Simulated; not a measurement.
# Cu2O3: bonding charge in real space, part 3 of 3

For Cu2O3 at its listed geometry, this session asks how the density differs from that of free atoms, which states sit where, how expansion changes the bonding charge, where a hole goes and how the density follows a moved atom.

DFT r2SCAN, scalar-relativistic, plane waves, PAW. The steps go on from the part before.

### Step 6. Removing 1 electron a cell

A uniform background keeps the cell neutral, and the atoms stay fixed.

input.yaml reads:

```yaml
crystal:
  lattice:
    - [-3.405423516, 0.0, 0.0]
    - [-1.6964385785, 0.0, 4.8023628964]
    - [-1.702711758, 5.9716372305, 0.0]
  atoms:
    - { symbol: Cu, position: [0.32255225, 0.2671695, 0.34386378] }
    - { symbol: Cu, position: [0.66641603, 0.7671695, 0.65613622] }
    - { symbol: Cu, position: [0.84043529, 0.23276091, 0.84415642] }
    - { symbol: Cu, position: [0.68459171, 0.73276091, 0.15584358] }
    - { symbol: O, position: [0.83357019, 0.00010614, 0.24949319] }
    - { symbol: O, position: [0.77284368, 0.53709697, 0.4132061] }
    - { symbol: O, position: [0.18604978, 0.03709697, 0.5867939] }
    - { symbol: O, position: [0.08306338, 0.50010614, 0.75050681] }
    - { symbol: O, position: [0.55986281, 0.96275922, 0.9132763] }
    - { symbol: O, position: [0.47313911, 0.46275922, 0.0867237] }
total_charge: 1.0
basis:
  ecutwfc: 500
  fft_grid_basis: typed
kpoints:
  mp_grid: { grid: [8, 6, 8] }
hamiltonian:
  xc: r2scan
scf:
  occupations: { method: gaussian, width: 0.05 }
output:
  forces: true
  stress: true
  eigenvalues: true
  bader: true
  write_density: true
  volumetric_format: npy
```

On the command line:

```sh
$ dft run input.yaml --threads 2 --pin off --max-ram 4096MiB --backend cpu --events-out ev --progress --plain --runs-dir out
```

The log of the run:

```text
Warning: RAYON_NUM_THREADS=2 ignored (pool sized by the plan → 2); use --threads N
Engine: dft, aarch64-unknown-linux-gnu
Pseudopotentials: kind: paw
Pseudopotential: Cu, paw, valence charge 19, recommended cutoff 500 eV (meta_gga), Cu.paw
Pseudopotential: O, paw, valence charge 6, recommended cutoff 500 eV (meta_gga), O.paw
Functional definition: r2SCAN
  parameter k0 = 0.174
  parameter k1 = 0.065
  parameter a1 = 4.9479
  exchange = r2scan_x(k0 = k0, k1 = k1, a1 = a1)
  correlation = r2scan_c
Crystal: 10 atoms, lattice volume = 97.661 Å³
Basis set: ecut = 500 eV, 2491 PW (Γ), exchange–correlation on 100×160×192 points (64 copies of the dense FFT grid, shifted against one another)
Bands: 67, of which v1, the nominal top of the filled ones, is band 56 counted from 1 (55 counted from 0)
Symmetry: 2 space group operations
Space group: Cc (ITA 9), of the structure as read, at distance tolerance 4.6e-5 Å
k-points: 114 of 384 (time reversal used)
Non-local potential: Cu, projectors of the file, l = 0: 3, l = 1: 2, l = 2: 3, l = 3: 1
Non-local potential: O, projectors of the file, l = 0: 2, l = 1: 2, l = 2: 1
PAW form: soft (Blöchl's): semilocal exchange-correlation on the pseudo side does not see the compensation charge
PAW frozen core: Cu, regenerated for the run's functional (the file was generated under x = pbe(κ = 0.804, μ = 0.2195149727645171), c = pbe(β = 0.06672455060314922))
PAW frozen core: O, regenerated for the run's functional (the file was generated under x = pbe(κ = 0.804, μ = 0.2195149727645171), c = pbe(β = 0.06672455060314922))
PAW one-centre angular grid: Cu, 590 points (default); XC on 160 Gauss nodes
PAW one-centre angular grid: O, 302 points (default); XC on 160 Gauss nodes
Initial density: superposition of atomic densities (neutral atoms scaled as one to the charged cell's electrons: chi_scale 0, normalization atom), corrected by the library's trained network
Initial wavefunctions: pseudopotential atomic-orbital guess
Functional: x = r2scan, c = r2scan; τ floored in thin density (d = 2e-4 eV/Å³)
SCF iter   1: F=—  HF=-29938.370766 eV  |F-HF|=—  |Δ(HF+E_count)|=         —  Δρ=1.66e-1  dr2=1.83e1  dr2_τ=1.44e-1  ethr=1.77e-3  ⟨swp⟩=5.4  Hψ=25782  notcnv=0  defer=12
preconditioner: auto → LDOS  [metal: Δε(μ)=0.001 eV  Ē_g=12.862 eV  σ=0.050 eV  W_gap=0.01  n_scr=40 (ndim 8)  ℏωp=33.4 eV  f_vac=0.046  D(μ)=11.18/eV (n_scr^D=156)  β→1.0]
SCF iter   2: F=—  HF=-29937.228799 eV  |F-HF|=—  |Δ(HF+E_count)|=    1.14e0  Δρ=1.34e-1  dr2=9.01e0  dr2_τ=3.19e-1  ethr=1.77e-3  ⟨swp⟩=3.0  Hψ=16431  notcnv=0  defer=684
SCF iter   3: F=—  HF=-29935.707499 eV  |F-HF|=—  |Δ(HF+E_count)|=    1.52e0  Δρ=3.08e-2  dr2=5.06e-1  dr2_τ=4.98e-2  ethr=1.77e-3  ⟨swp⟩=2.8  Hψ=15541  notcnv=0  defer=798
SCF iter   4: F=—  HF=-29935.753355 eV  |F-HF|=—  |Δ(HF+E_count)|=   4.59e-2  Δρ=1.67e-2  dr2=2.24e-1  dr2_τ=1.14e-2  ethr=4.56e-4  ⟨swp⟩=3.0  Hψ=11945  notcnv=0  defer=798
SCF iter   5: F=—  HF=-29935.755100 eV  |F-HF|=—  |Δ(HF+E_count)|=   1.74e-3  Δρ=1.09e-2  dr2=9.37e-2  dr2_τ=3.47e-3  ethr=2.02e-4  ⟨swp⟩=2.0  Hψ=7296  notcnv=0  defer=798
SCF iter   6: F=—  HF=-29935.758115 eV  |F-HF|=—  |Δ(HF+E_count)|=   3.02e-3  Δρ=9.73e-3  dr2=9.40e-2  dr2_τ=2.26e-3  ethr=8.44e-5  ⟨swp⟩=2.0  Hψ=7285  notcnv=0  defer=798
SCF iter   7: F=—  HF=-29935.751309 eV  |F-HF|=—  |Δ(HF+E_count)|=   6.81e-3  Δρ=4.11e-3  dr2=1.27e-2  dr2_τ=4.55e-4  ethr=8.44e-5  ⟨swp⟩=2.0  Hψ=7350  notcnv=0  defer=798
SCF iter   8: F=—  HF=-29935.749932 eV  |F-HF|=—  |Δ(HF+E_count)|=   1.38e-3  Δρ=1.41e-3  dr2=1.40e-3  dr2_τ=7.55e-5  ethr=1.14e-5  ⟨swp⟩=3.0  Hψ=12292  notcnv=0  defer=798
SCF iter   9: F=—  HF=-29935.749998 eV  |F-HF|=—  |Δ(HF+E_count)|=   6.59e-5  Δρ=1.15e-3  dr2=1.01e-3  dr2_τ=1.49e-5  ethr=1.26e-6  ⟨swp⟩=2.4  Hψ=12062  notcnv=0  defer=798
SCF iter  10: F=—  HF=-29935.749964 eV  |F-HF|=—  |Δ(HF+E_count)|=   3.39e-5  Δρ=5.72e-4  dr2=2.64e-4  dr2_τ=7.60e-6  ethr=9.11e-7  ⟨swp⟩=1.0  Hψ=6912  notcnv=0  defer=798
SCF iter  11: F=—  HF=-29935.749935 eV  |F-HF|=—  |Δ(HF+E_count)|=   2.85e-5  Δρ=1.50e-4  dr2=1.83e-5  dr2_τ=2.36e-7  ethr=2.37e-7  ⟨swp⟩=1.0  Hψ=6894  notcnv=0  defer=798
SCF iter  12: F=—  HF=-29935.749933 eV  |F-HF|=—  |Δ(HF+E_count)|=   2.26e-6  Δρ=7.96e-5  dr2=5.30e-6  dr2_τ=6.64e-8  ethr=1.65e-8  ⟨swp⟩=1.0  Hψ=7048  notcnv=0  defer=798
SCF iter  13: F=—  HF=-29935.749933 eV  |F-HF|=—  |Δ(HF+E_count)|=   2.76e-7  Δρ=3.65e-5  dr2=9.84e-7  dr2_τ=1.49e-8  ethr=4.78e-9  ⟨swp⟩=1.1  Hψ=7178  notcnv=0  defer=798
SCF iter  14: F=-29935.749932 eV  HF=-29935.749933 eV  |F-HF|=6.75e-8  |Δ(HF+E_count)|=   9.77e-8  Δρ=1.02e-5  dr2=8.69e-8  dr2_τ=2.45e-9  ethr=9.01e-11  ⟨swp⟩=8.2  Hψ=33257  notcnv=0
SCF 1 converged in 14 iterations: F = -29935.749932 eV  dr2 = 8.69e-8
SCF converged after 14 iterations
Free energy (F): -29935.749932 eV
Harris-Foulkes:  -29935.749933 eV  (|F-HF|=6.75e-8)
Internal energy: -29935.732674 eV  (E = F + TS)
E sigma→0 (E₀):  -29935.741303 eV
Entropy (-TS):   -0.017259 eV (-1.726 meV/atom)
Fermi energy:    9.195095 eV
--- Per-component energies (eV) ---
  E_band       = -2078.264932
  E_kinetic    = 2210.551438
  E_local      = -20955.378141  (includes V_loc(G=0)·N_el)
  E_nonlocal   = 1803.832001
  E_hartree    = 8981.340595
  E_xc         = -762.183857
  E_vxc        = -1112.000106  (∫ρ·V_xc dr)
  E_paw        = -7605.379299  (= ΣΔE_a)
  E_vpaw       = -2062.319819  (= ΣTr[D̂ρ^β])
  E_aug_tail   = 0.006113  (compensation charges beyond the density's cutoff)
  E_vtau       = 74.373247  (kinetic-family band-sum trace: ∫τ·v_τ [+ j·A + Jᵃ·Aᵃ] dr)
  E_ewald      = -13607.125446
  E_core_change = -1.396077  (= ΣΔE_core)
  E_smearing   = -0.017259  (= −TS)
  E_closure    = -0.000000  (closes the sum)
  E_deformation_potential = 17.059197  (in the stress; not in F)
  Σ components = -29935.749932   (vs F -29935.749932, Δ=0.00e0)
--- Forces (eV/Å), atoms counted from 1 ---
  atom   1  Cu     0.02326385     0.19817755    -0.03344062
  atom   2  Cu     0.02326385    -0.19817755    -0.03344062
  atom   3  Cu     0.06740605     0.19450104    -0.00892676
  atom   4  Cu     0.06740605    -0.19450104    -0.00892676
  atom   5  O      0.14648528     0.02394301     0.03602857
  atom   6  O     -0.11692663     0.02727641     0.03453377
  atom   7  O     -0.11692663    -0.02727641     0.03453377
  atom   8  O      0.14648528    -0.02394301     0.03602857
  atom   9  O     -0.12020315     0.02994532    -0.02818516
  atom  10  O     -0.12020315    -0.02994532    -0.02818516
  max |Σ_I F_I| component: 5.08e-5 eV/Å
--- Stress (GPa, compression-positive) ---
       -1.601752       0.000000      -0.151762
        0.000000      -0.155944       0.000000
       -0.151758       0.000000      -2.332844
  P = ⅓ Tr σ = -1.3635 GPa (-13.635 kbar)
--- Band table (eV; the first three rows and the last of 114) ---
  k-point 0: bands = ["-107.5337", "-107.5335", "-107.5291", "-107.5290", "-63.6703", "-63.6675", "-63.6584", "-63.6566", "-63.5799", "-63.5793", "-63.5751", "-63.5729", "-62.6692", "-62.6690", "-62.6650", "-62.6646", "-10.9061", "-9.5943", "-9.3484", "-9.1695", "-9.0934", "-8.5883", "2.3208", "2.9154", "3.3549", "4.0604", "4.1060", "4.1330", "4.2445", "4.2742", "4.4417", "5.1930", "5.2808", "5.3479", "5.9775", "6.0791", "6.0894", "6.0984", "6.5110", "6.7257", "6.7343", "6.8971", "6.9416", "7.1977", "7.2467", "7.4830", "7.6154", "7.7758", "7.8666", "7.9492", "8.1940", "8.4467", "8.5077", "9.0453", "9.0863", "9.1231", "10.2158", "10.9174", "11.0432", "11.3263", "15.3510", "18.7933", "18.8257", "19.6843", "20.0281", "21.3381", "21.7612"]
  k-point 1: bands = ["-107.5337", "-107.5335", "-107.5291", "-107.5290", "-63.6702", "-63.6676", "-63.6584", "-63.6566", "-63.5798", "-63.5791", "-63.5752", "-63.5731", "-62.6692", "-62.6690", "-62.6650", "-62.6646", "-10.8749", "-9.7225", "-9.3377", "-9.1055", "-9.0694", "-8.5891", "2.3613", "2.9369", "3.3645", "3.9001", "3.9610", "4.1554", "4.2624", "4.4574", "4.5093", "5.0988", "5.1855", "5.4549", "6.0240", "6.0251", "6.0959", "6.1018", "6.4583", "6.7232", "6.7494", "6.8543", "6.9660", "7.1639", "7.3381", "7.5279", "7.6122", "7.7563", "7.8529", "7.9914", "8.2380", "8.4664", "8.5067", "8.9787", "9.0994", "9.1179", "10.2221", "10.9014", "11.0396", "11.2540", "15.4890", "18.7041", "18.7746", "19.5206", "20.0694", "21.4382", "21.6927"]
  k-point 2: bands = ["-107.5337", "-107.5335", "-107.5291", "-107.5290", "-63.6700", "-63.6678", "-63.6583", "-63.6566", "-63.5795", "-63.5786", "-63.5755", "-63.5737", "-62.6693", "-62.6690", "-62.6650", "-62.6646", "-10.7829", "-9.9593", "-9.3134", "-9.1381", "-8.9076", "-8.5963", "2.4792", "3.0102", "3.3341", "3.7156", "3.8092", "4.0384", "4.2962", "4.5446", "4.8469", "4.9015", "5.1594", "5.5276", "5.9560", "6.0588", "6.0632", "6.1128", "6.3692", "6.5898", "6.7734", "6.7838", "7.1151", "7.1812", "7.4352", "7.5008", "7.7241", "7.7263", "7.8396", "8.0851", "8.3332", "8.4915", "8.5253", "8.8515", "9.1004", "9.1053", "10.2495", "10.8417", "11.0222", "11.0860", "15.8750", "18.3404", "18.7083", "19.1960", "20.2725", "21.5362", "21.6837"]
  k-point 113: bands = ["-107.5335", "-107.5335", "-107.5291", "-107.5289", "-63.6690", "-63.6685", "-63.6591", "-63.6573", "-63.5793", "-63.5788", "-63.5749", "-63.5745", "-62.6700", "-62.6700", "-62.6652", "-62.6649", "-9.9829", "-9.6499", "-9.4772", "-9.2982", "-8.9469", "-8.9082", "2.8467", "2.9826", "3.2760", "3.5135", "3.7087", "3.8019", "4.1062", "4.3201", "4.5238", "4.9284", "5.1028", "5.1854", "5.4185", "5.9043", "6.2242", "6.3125", "6.5323", "6.6890", "6.7006", "6.7957", "7.0572", "7.1685", "7.1892", "7.2951", "7.3832", "7.6419", "7.8063", "7.9196", "8.0318", "8.2358", "8.5676", "8.7100", "9.0502", "9.1000", "10.3344", "10.5022", "10.8992", "11.2105", "19.2952", "19.6040", "19.7203", "19.9452", "20.2280", "20.7657", "21.3877"]
--- Bader charges: 10 sites ---
  site symbol  charge [e]  shift [e]
     0     Cu      1.4275     0.0099
     1     Cu      1.4275     0.0099
     2     Cu      1.4279     0.0099
     3     Cu      1.4279     0.0099
     4      O     -0.7254     0.0062
     5      O     -0.8152     0.0068
     6      O     -0.8152     0.0068
     7      O     -0.7254     0.0062
     8      O     -0.8148     0.0068
     9      O     -0.8148     0.0068
  estimated error of the sums over rays = 3.3e-4 e
```

Run time: 2.2 min. Hardware: 2 threads of Arm Neoverse V2, shared host; peak memory 0.96 GiB.

Change of density for each electron removed.

Density after less before, for each carrier, in a lattice plane of the grid's cell (edges 5.09 and 6.21 Å, at 0.834 of the third edge), which holds Cu and O.

Values in 10⁻³ per Å³, 12 rows by 10 columns:
```
  -8.82   -7.20  -19.60  -12.13   -5.41   -8.78  -10.49   -4.76   -8.14  -18.74
  -8.21  -13.47  -92.79  -46.85   -9.23  -10.95  -22.36   -6.45   -6.24  -17.30
  -4.84   -7.64  -10.39  -11.35   -8.83   -1.24   -4.81   -6.90   -6.44   -6.22
  -5.41   -6.99   -7.14   -6.84   -5.65   -7.15   -9.05  -11.55  -20.05   -7.35
  -5.72   -6.34   -4.64   -3.72   -4.05   -4.78   -6.09   -8  -18.90   -7.90
  -3.58   -3.85   -3.32   -4.89  -10.20   -5.60  -12.26   -6.58   -7.03   -5.00
 -16.78   -6.58   -3.51   -6.76  -19.22    8.46 -100.43  -11.85   -5.27  -14.36
-129.74   -5.47   -4.32   -4.85  -10.12    3.40  -33.85   -8.58   -8.66  -70.02
 -68.82   -6.46   -7.41   -3.42   -4.22   -6.15   -7.20   -5.76   -7.84   -6.27
-133.92  -71.37  -10.30   -3.10   -4.19   -5.56   -9.24  -25.88   -9.95   -3.71
 -16.65  -14.38   -5.37   -5.41   -7.01   -6.17   -9.32  -19.33   -7.59   -7.05
  -4.26   -5.81   -7.25   -6.42   -6.08   -4.26   -5.81   -7.25   -6.42   -6.08
```
Columns run along the first of these edges and rows up along the second, over one cell in 10 and 12 even steps from the bottom left corner. Atoms in the plane (fractional): Cu at (0.23, 0.84), O at (0.00, 0.25).

*On which atoms does the carrier sit?*

In space (atomic cells sized by Bader volumes, not orbital character) the change of density that the hole brings, screening included, divides as O about 70 % and Cu about 30 %; this need not match the band edge's orbital character. Outside the cores it is densest at the edge of the O core regions. There is almost no counter-flow of charge.

### Step 7. Moving O6 by 0.10 Å

The shift is (0.087, 0.033, 0.036) Å; all periodic copies of the atom move with it.

input.yaml reads:

```yaml
crystal:
  lattice:
    - [-3.405423516, 0.0, 0.0]
    - [-1.6964385785, 0.0, 4.8023628964]
    - [-1.702711758, 5.9716372305, 0.0]
  atoms:
    - { symbol: Cu, position: [0.32255225, 0.2671695, 0.34386378] }
    - { symbol: Cu, position: [0.66641603, 0.7671695, 0.65613622] }
    - { symbol: Cu, position: [0.84043529, 0.23276091, 0.84415642] }
    - { symbol: Cu, position: [0.68459171, 0.73276091, 0.15584358] }
    - { symbol: O, position: [0.83357019, 0.00010614, 0.24949319] }
    - { symbol: O, position: [0.7407200054, 0.5445281059, 0.4187565553] }
    - { symbol: O, position: [0.18604978, 0.03709697, 0.5867939] }
    - { symbol: O, position: [0.08306338, 0.50010614, 0.75050681] }
    - { symbol: O, position: [0.55986281, 0.96275922, 0.9132763] }
    - { symbol: O, position: [0.47313911, 0.46275922, 0.0867237] }
basis:
  ecutwfc: 500
  fft_grid_basis: typed
kpoints:
  mp_grid: { grid: [8, 6, 8] }
hamiltonian:
  xc: r2scan
scf:
  occupations: { method: gaussian, width: 0.05 }
output:
  forces: true
  stress: true
  eigenvalues: true
  bader: true
  write_density: true
  volumetric_format: npy
```

On the command line:

```sh
$ dft run input.yaml --threads 2 --pin off --max-ram 4096MiB --backend cpu --events-out ev --progress --plain --runs-dir out
```

The log of the run, shortened:

```text
Warning: RAYON_NUM_THREADS=2 ignored (pool sized by the plan → 2); use --threads N
[...]
Pseudopotentials: kind: paw
Pseudopotential: Cu, paw, valence charge 19, recommended cutoff 500 eV (meta_gga), Cu.paw
Pseudopotential: O, paw, valence charge 6, recommended cutoff 500 eV (meta_gga), O.paw
Functional definition: r2SCAN
[...]
Crystal: 10 atoms, lattice volume = 97.661 Å³
[...]
--- Band table (eV; the first three rows and the last of 196) ---
[...]
--- Bader charges: 10 sites ---
  site symbol  charge [e]  shift [e]
     0     Cu      1.3331     0.0093
     1     Cu      1.3478     0.0101
     2     Cu      1.3447     0.0101
     3     Cu      1.3455     0.0102
     4      O     -0.8567     0.0063
     5      O     -0.9100     0.0064
     6      O     -0.9103     0.0069
     7      O     -0.8615     0.0063
     8      O     -0.9156     0.0069
     9      O     -0.9170     0.0069
  estimated error of the sums over rays = 3.2e-4 e
```

It took 3.5 min on 2 threads of Arm Neoverse V2, shared host; peak memory 1.3 GiB.

Change of the density less the rigid motion of the neutral atom's own density.

About 0.10 e is rearranged in the cell. 

The force on it changes by 1.06 eV/Å along the move, against it: a stiffness of about 11 eV/Å² for this sublattice shift.

### Step 8. Outcome

What follows sums up all 3 parts.

```
                         quantity                                                       value
                  gap on the mesh                                                     0.43 eV
                         pressure                                                    -0.6 GPa
                    Bader charges                                Cu +1.34, O -0.91 to -0.86 e
      the top of the valence band                                O 2p (75 %) and Cu 3d (25 %)
the bottom of the conduction band                                O 2p (55 %) and Cu 3d (40 %)
                  at 106 % volume  -10.5 GPa, gap 0.32 eV, Bader Cu +1.33, O -0.90 to -0.85 e
stiffness against the shift of O6                                                  10.6 eV/Å²
```

**Reading.** Cu–O (1.79 Å): Δρ is +0.08 e/Å³ at the midpoint. Cu–O (1.85 Å): Δρ is +0.07 e/Å³ at the midpoint. Cu–O goes from 1.79 to 1.83 Å with the volume, and the deformation density at its midpoint stays at +0.08 e/Å³. In space (atomic cells sized by Bader volumes, not orbital character) the change of density that the hole brings, screening included, divides as O about 70 % and Cu about 30 %; this need not match the band edge's orbital character. The final runs have no spin polarisation, so no magnetic state was tried and one may lie lower.

These are semilocal Kohn-Sham gaps, which aren't the measured quantity. Such gaps usually fall short of the measured ones.
